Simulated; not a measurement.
# Te2Pd3: further runs on a relaxed guess, part 3 of 3

Aim: for this structure of Te2Pd3, compute bands, density of states and charges, tighten the relaxation and test it by its phonons.

DFT PBE, scalar-relativistic, plane waves, PAW. Earlier steps stand in the parts before.

## 6. Phonon dispersion

The input, input.yaml:

```yaml
crystal:
  lattice:
    - [4.1122258675, 0.0, 0.0]
    - [0.0, 4.1122258675, 0.0]
    - [0.0, 0.0, 6.4086441089]
  atoms:
    - { symbol: Te, position: [0.0, 0.0, 0.7162787217] }
    - { symbol: Te, position: [0.5, 0.5, 0.2868191656] }
    - { symbol: Pd, position: [0.5, 0.0, 0.9816760832] }
    - { symbol: Pd, position: [0.0, 0.5, 0.9816760832] }
    - { symbol: Pd, position: [0.0, 0.0, 0.3035498662] }
basis:
  ecutwfc: 420
kpoints:
  mp_grid: { grid: [10, 10, 6] }
hamiltonian:
  xc: pbe
scf:
  occupations: { method: fermi_dirac, width: 0.15 }
output:
  eigenvalues: true
phonons:
  method: dfpt
  eigenvectors: true
  qmesh: [2, 2, 1]
  temperatures: { t_max: 1000, t_step: 100 }
  qpath:
    path:
      - [[0.0, 0.0, 0.0], [0.0, 0.5, 0.0], [0.5, 0.5, 0.0], [0.0, 0.0, 0.0], [0.0, 0.0, 0.5], [0.0, 0.5, 0.5], [0.5, 0.5, 0.5], [0.0, 0.0, 0.5]]
      - [[0.0, 0.5, 0.0], [0.0, 0.5, 0.5]]
      - [[0.5, 0.5, 0.0], [0.5, 0.5, 0.5]]
    npoints: 8
```

The run is started by

```bash
$ dft run input.yaml --threads 1 --pin off --max-ram 2560MiB --backend cpu --events-out ev --progress --plain --runs-dir out
```

Standard output:

```text
Warning: RAYON_NUM_THREADS=1 ignored (pool sized by the plan → 1); use --threads N
band count auto-derived: 53 (N_el = 86.0; filled up to band 43; 52 by the electrons, moments and atoms)
Engine: dft, aarch64-unknown-linux-gnu
Pseudopotentials: kind: paw
Pseudopotential: Te, paw, valence charge 16, recommended cutoff 420 eV (normal), Te.paw
Pseudopotential: Pd, paw, valence charge 18, recommended cutoff 420 eV (normal), Pd.paw
Functional definition: PBE
  parameter kappa = 0.804
  parameter beta = 0.06672455060314922
  exchange = pbe_x(kappa = kappa, mu = beta*pi^2/3)
  correlation = pbe_c(beta = beta)
Crystal: 5 atoms, lattice volume = 108.373 Å³
Basis set: ecut = 420 eV, 2133 PW (Γ), exchange–correlation on 60×60×90 points (8 copies of the dense FFT grid, shifted against one another)
Bands: 53, of which v1, the nominal top of the filled ones, is band 43 counted from 1 (42 counted from 0)
Symmetry: 8 space group operations
k-points: 84 of 600 (time reversal used)
Non-local potential: Te, projectors of the file, l = 0: 2, l = 1: 2, l = 2: 2, l = 3: 2
Non-local potential: Pd, projectors of the file, l = 0: 2, l = 1: 2, l = 2: 2, l = 3: 1
PAW form: soft (Blöchl's): semilocal exchange-correlation on the pseudo side does not see the compensation charge
PAW one-centre angular grid: Te, 590 points (default); XC on 64 Gauss nodes
PAW one-centre angular grid: Pd, 590 points (default); XC on 64 Gauss nodes
Initial density: superposition of atomic densities (neutral atoms: chi_scale 0, normalization atom), corrected by the library's trained network
Initial wavefunctions: pseudopotential atomic-orbital guess
Functional: x = pbe(κ = 0.804, μ = 0.2195149727645171), c = pbe(β = 0.06672455060314922)
SCF iter   1: F=—  HF=-34880.064855 eV  |F-HF|=—  |Δ(HF+E_count)|=         —  Δρ=3.29e-3  dr2=1.37e-2  ethr=1.77e-3  ⟨swp⟩=6.7  Hψ=17376  notcnv=0  defer=98
preconditioner: auto → LDOS  [metal: Δε(μ)=0.008 eV  Ē_g=8.788 eV  σ=0.150 eV  W_gap=0.01  n_scr=36 (ndim 8)  ℏωp=23.1 eV  f_vac=0.060  D(μ)=3.94/eV (n_scr^D=36)  β→1.0]
SCF iter   2: F=—  HF=-34880.066154 eV  |F-HF|=—  |Δ(HF+E_count)|=   1.30e-3  Δρ=9.30e-4  dr2=1.05e-3  ethr=1.59e-5  ⟨swp⟩=2.1  Hψ=6880  notcnv=0  defer=101
SCF iter   3: F=—  HF=-34880.066089 eV  |F-HF|=—  |Δ(HF+E_count)|=   6.43e-5  Δρ=5.74e-4  dr2=3.43e-4  ethr=1.22e-6  ⟨swp⟩=2.0  Hψ=7189  notcnv=0  defer=101
SCF iter   4: F=—  HF=-34880.065985 eV  |F-HF|=—  |Δ(HF+E_count)|=   1.05e-4  Δρ=1.17e-4  dr2=3.51e-5  ethr=3.99e-7  ⟨swp⟩=2.0  Hψ=6955  notcnv=0  defer=101
SCF iter   5: F=—  HF=-34880.065970 eV  |F-HF|=—  |Δ(HF+E_count)|=   1.43e-5  Δρ=4.31e-5  dr2=2.31e-6  ethr=4.08e-8  ⟨swp⟩=2.0  Hψ=6787  notcnv=0  defer=101
SCF iter   6: F=—  HF=-34880.065951 eV  |F-HF|=—  |Δ(HF+E_count)|=   1.98e-5  Δρ=1.13e-5  dr2=2.55e-7  ethr=2.69e-9  ⟨swp⟩=2.0  Hψ=5968  notcnv=0  defer=101
SCF iter   7: F=—  HF=-34880.065951 eV  |F-HF|=—  |Δ(HF+E_count)|=   1.00e-8  Δρ=4.22e-6  dr2=2.28e-8  ethr=2.97e-10  ⟨swp⟩=2.0  Hψ=5984  notcnv=0  defer=101
SCF iter   8: F=—  HF=-34880.065951 eV  |F-HF|=—  |Δ(HF+E_count)|=   1.92e-9  Δρ=1.17e-6  dr2=2.09e-9  ethr=2.66e-11  ⟨swp⟩=2.0  Hψ=5992  notcnv=0  defer=101
SCF iter   9: F=—  HF=-34880.065951 eV  |F-HF|=—  |Δ(HF+E_count)|=  2.91e-11  Δρ=3.19e-7  dr2=9.01e-11  ethr=2.43e-12  ⟨swp⟩=2.0  Hψ=5949  notcnv=0  defer=101
SCF iter  10: F=-34880.065951 eV  HF=-34880.065951 eV  |F-HF|=1.46e-11  |Δ(HF+E_count)|=  3.64e-11  Δρ=1.04e-7  dr2=9.73e-12  ethr=1.00e-12  ⟨swp⟩=12.2  Hψ=23630  notcnv=0
SCF 1 converged in 10 iterations: F = -34880.065951 eV  dr2 = 9.73e-12
phonons: the bands overlap, so this run is a metal and interpolates without the dipole-dipole term. If the crystal is really an insulator or semiconductor, its LO-TO splitting is missing
NSCF: frozen V_eff on 84 k-points
NSCF: frozen V_eff on 144 k-points
DFPT response loops at q = (0, 0, 0) (fractional): preconditioner auto → Kerker (q_TF=auto, 2.625 Å⁻¹) (partly filled bands, converged f_vac=0.060); β = 1.00, the filter's whole step (`scf.mixing.beta` (0.50) is not read by the response loops under this deck's `scf.mixing.preconditioner`; to damp them name `kerker` or `kerker_dos`, under which they read `scf.mixing.beta`, and type it under 1.00, their step now; both keys bind the ground state too); Broyden in place of MSR1
NSCF: frozen V_eff on 288 k-points
DFPT response loops at q = (0, -0.5, 0) (fractional): mixed as the last ones told, above
phonons.qmesh, q = [0.0000, -0.5000, 0.0000]: its response loops start from zero, take more passes and end by a threshold: the memory limit or budget leaves too little room for the subspace of the ground state's own states beside the solves, or none could be made (phonons.method)
```

Wall time 49 min (1 thread of Arm Neoverse V1, shared host).

Time ran out before the run ended; nothing from it is used below.

## 7. Zone-centre modes

input.yaml: that of step 6 with these lines changed.

```diff
@@ -24,9 +24 @@
   eigenvectors: true
-  qmesh: [2, 2, 1]
-  temperatures: { t_max: 1000, t_step: 100 }
-  qpath:
-    path:
-      - [[0.0, 0.0, 0.0], [0.0, 0.5, 0.0], [0.5, 0.5, 0.0], [0.0, 0.0, 0.0], [0.0, 0.0, 0.5], [0.0, 0.5, 0.5], [0.5, 0.5, 0.5], [0.0, 0.0, 0.5]]
-      - [[0.0, 0.5, 0.0], [0.0, 0.5, 0.5]]
-      - [[0.5, 0.5, 0.0], [0.5, 0.5, 0.5]]
-    npoints: 8
```

The run is started by

```bash
$ dft run input.yaml --threads 1 --pin off --max-ram 2560MiB --backend cpu --events-out ev --progress --plain --runs-dir out
```

Standard output:

```text
Warning: RAYON_NUM_THREADS=1 ignored (pool sized by the plan → 1); use --threads N
band count auto-derived: 53 (N_el = 86.0; filled up to band 43; 52 by the electrons, moments and atoms)
zone centre: on kpoints.mp_grid the ground state, and the responses unless they are solved on pairs of k-points, stand on 144 of the mesh's 600 k-points, reduced under 4 symmetry operations, with k and −k counted as one. Each operation leaves every solved displacement unchanged or reverses it
[... 9 set-up lines as earlier in the session ...]
Crystal: 5 atoms, lattice volume = 108.373 Å³
Basis set: ecut = 420 eV, 2133 PW (Γ), exchange–correlation on 60×60×90 points (8 copies of the dense FFT grid, shifted against one another)
Bands: 53, of which v1, the nominal top of the filled ones, is band 43 counted from 1 (42 counted from 0)
[... 1 set-up line as earlier in the session ...]
k-points: 144 of 600 (irreducible under 4 space group operations, time reversal used)
[... 8 set-up lines as earlier in the session ...]
SCF iter   1: F=—  HF=-34880.064848 eV  |F-HF|=—  |Δ(HF+E_count)|=         —  Δρ=3.29e-3  dr2=1.37e-2  ethr=1.77e-3  ⟨swp⟩=6.8  Hψ=29890  notcnv=0  defer=172
preconditioner: auto → LDOS  [metal: Δε(μ)=0.008 eV  Ē_g=8.788 eV  σ=0.150 eV  W_gap=0.01  n_scr=36 (ndim 8)  ℏωp=23.1 eV  f_vac=0.060  D(μ)=3.94/eV (n_scr^D=36)  β→1.0]
SCF iter   2: F=—  HF=-34880.066153 eV  |F-HF|=—  |Δ(HF+E_count)|=   1.31e-3  Δρ=9.30e-4  dr2=1.05e-3  ethr=1.59e-5  ⟨swp⟩=2.1  Hψ=11873  notcnv=0  defer=176
SCF iter   3: F=—  HF=-34880.066087 eV  |F-HF|=—  |Δ(HF+E_count)|=   6.53e-5  Δρ=5.74e-4  dr2=3.43e-4  ethr=1.22e-6  ⟨swp⟩=2.0  Hψ=12311  notcnv=0  defer=176
SCF iter   4: F=—  HF=-34880.065982 eV  |F-HF|=—  |Δ(HF+E_count)|=   1.06e-4  Δρ=1.17e-4  dr2=3.51e-5  ethr=3.98e-7  ⟨swp⟩=2.0  Hψ=11915  notcnv=0  defer=176
SCF iter   5: F=—  HF=-34880.065971 eV  |F-HF|=—  |Δ(HF+E_count)|=   1.05e-5  Δρ=4.31e-5  dr2=2.31e-6  ethr=4.09e-8  ⟨swp⟩=2.0  Hψ=11634  notcnv=0  defer=176
SCF iter   6: F=—  HF=-34880.065951 eV  |F-HF|=—  |Δ(HF+E_count)|=   2.06e-5  Δρ=1.13e-5  dr2=2.56e-7  ethr=2.69e-9  ⟨swp⟩=2.0  Hψ=10208  notcnv=0  defer=176
SCF iter   7: F=—  HF=-34880.065951 eV  |F-HF|=—  |Δ(HF+E_count)|=   1.02e-8  Δρ=4.21e-6  dr2=2.28e-8  ethr=2.97e-10  ⟨swp⟩=2.0  Hψ=10276  notcnv=0  defer=176
SCF iter   8: F=—  HF=-34880.065951 eV  |F-HF|=—  |Δ(HF+E_count)|=   1.91e-9  Δρ=1.17e-6  dr2=2.08e-9  ethr=2.65e-11  ⟨swp⟩=2.0  Hψ=10260  notcnv=0  defer=176
SCF iter   9: F=—  HF=-34880.065951 eV  |F-HF|=—  |Δ(HF+E_count)|=  3.64e-11  Δρ=3.19e-7  dr2=9.00e-11  ethr=2.42e-12  ⟨swp⟩=2.0  Hψ=10181  notcnv=0  defer=176
SCF iter  10: F=-34880.065951 eV  HF=-34880.065951 eV  |F-HF|=1.46e-11  |Δ(HF+E_count)|=  3.64e-11  Δρ=1.03e-7  dr2=9.70e-12  ethr=1.00e-12  ⟨swp⟩=12.1  Hψ=40244  notcnv=0
SCF 1 converged in 10 iterations: F = -34880.065951 eV  dr2 = 9.70e-12
DFPT response loops at Γ: preconditioner auto → Kerker (q_TF=auto, 2.625 Å⁻¹) (partly filled bands, converged f_vac=0.060); β = 1.00, the filter's whole step (`scf.mixing.beta` (0.50) is not read by the response loops under this deck's `scf.mixing.preconditioner`; to damp them name `kerker` or `kerker_dos`, under which they read `scf.mixing.beta`, and type it under 1.00, their step now; both keys bind the ground state too); Broyden in place of MSR1
the response loops of the zone centre start from zero, take more passes and end by a threshold: the memory limit or budget leaves too little room for the subspace of the ground state's own states beside the solves, or none could be made (phonons.method)
```

Wall time 16 min (1 thread of Arm Neoverse V1, shared host).

It was stopped at the time limit.

## 8. Results

This closing draws on all 3 parts.

```
                 quantity                                   value
                      gap                            none (metal)
states at the Fermi level                    4.45 per eV per cell
            Bader charges  Te +0.20 to +0.23, Pd -0.17 to -0.13 e
```

**Reading.** There is no gap at this level. Of the projected weight within 0.25 eV of the Fermi level, the largest part is Pd 4d (51 %) and Te 5p (48 %). Bader charges go up to 0.2 e. Spin-orbit coupling is left out, which matters for the bands of Te.
